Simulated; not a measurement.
Debugging a band structure of ZrIn, space group R-3m (unnamed code through its Python package).

Script `zrin_bands.py`:
```python
"""Band structure of ZrIn."""

import sys

import dft
import numpy as np

crystal = (
    dft.Lattice.of([1.6183, 0.934326, 5.121583], [-1.6183, 0.934326, 5.121583], [0.0, -1.868652, 5.121583])
    .atom("Zr", [0.5, 0.5, 0.5])
    .atom("In", [0.0, 0.0, 0.0])
)

# high-symmetry points in fractions of the reciprocal vectors
path = [
    ("G", (0.0, 0.0, 0.0)),
    ("T", (0.5, 0.5, 0.5)),
    ("H_2", (0.81115, 0.18885, 0.5)),
]
base = (
    crystal.calculation()
    .pseudopotentials("paw")
    .functional("pbe", dispersion="D4")
    .occupations("gaussian", width=0.15)
    .basis(450)
    .kpoints(density=3.4)
    .scf(extra_bands=-2)
    .band_structure([point for _, point in path], intervals=4)
    .band_table()
)
try:
    result = base.run(threads=1)
except dft.NonConvergedError as error:
    sys.exit(f"no convergence: {error}")
except dft.RefusalError as error:
    sys.exit(f"input refused: {error}")
report = result.report

print("%-22s %14.5f eV" % ("F = E - TS", report["free_energy_ev"]))
print("%-22s %14.5f eV" % ("E", report["internal_energy_ev"]))
print("%-22s %14.5f eV" % ("Harris-Foulkes", report["harris_foulkes_ev"]))
print("%-22s %14.5f eV" % ("Fermi level", report["fermi_energy_ev"]))

edges = report.get("band_edges_ev")
if edges:
    print(f"band edges on the mesh: {edges[0]:.3f} and {edges[1]:.3f} eV, gap {edges[1] - edges[0]:.3f} eV")
else:
    print("no band edges reported; Fermi level", round(report["fermi_energy_ev"], 3), "eV")

bands = result.band_structure()
fermi = bands.fermi_energy_ev
for spin, channel in enumerate(bands.channels):
    print("channel", spin, "- levels within 6 eV of the Fermi level")
    for i, (label, _) in enumerate(path):
        levels = channel.eigenvalues_ev[i * 4] - fermi
        print(f"  {label:3s}", " ".join(f"{e:7.3f}" for e in levels if abs(e) < 6))
```

Output of `python zrin_bands.py`:
```text
input refused: YAML parse error: error: line 26 column 18: invalid u64
  --> <input>:26:18
   |
24 |     kind: paw
25 | scf:
26 |   n_extra_bands: -2
   |                  ^ invalid u64
27 |   occupations:
28 |     method: gaussian
   |
```

Find the fault and give the corrected script.

The fault: a negative count of extra bands. Mended:

```diff
--- before
+++ after
@@ -26,3 +26,2 @@
     .kpoints(density=3.4)
-    .scf(extra_bands=-2)
     .band_structure([point for _, point in path], intervals=4)
```

After the fix:

```console
$ python zrin_bands.py
F = E - TS                -9782.61972 eV
E                         -9782.59822 eV
Harris-Foulkes            -9782.61972 eV
Fermi level                  12.81911 eV
no band edges reported; Fermi level 12.819 eV
channel 0 - levels within 6 eV of the Fermi level
  G    -2.430  -1.453   1.239   1.239   3.215   3.215   4.591
  T    -4.899  -0.767   1.138   1.138   3.090   3.090
  H_2  -3.386  -1.415  -1.378  -0.719   0.725   1.151   2.758   3.763
```

Absolute energies stand on the zero of these potentials, so only differences at equal settings mean something. A total without «per atom» is that of the cell as typed. No spin polarisation was allowed. The computed bands are complete only to about 3.3 eV above the Fermi level. Dispersion corrections can be off by several per cent in the lattices of metals, and by several GPa in the pressure at a fixed cell. The zero of the levels is a convention of the potentials, so an absolute Fermi energy is no work function. This cell is a computed structure, which may not be the phase found in nature. Gaps and levels are Kohn-Sham values on a finite set of k-points, without spin-orbit coupling.

(Lines on the test bed's own set-up are left out of the output.)
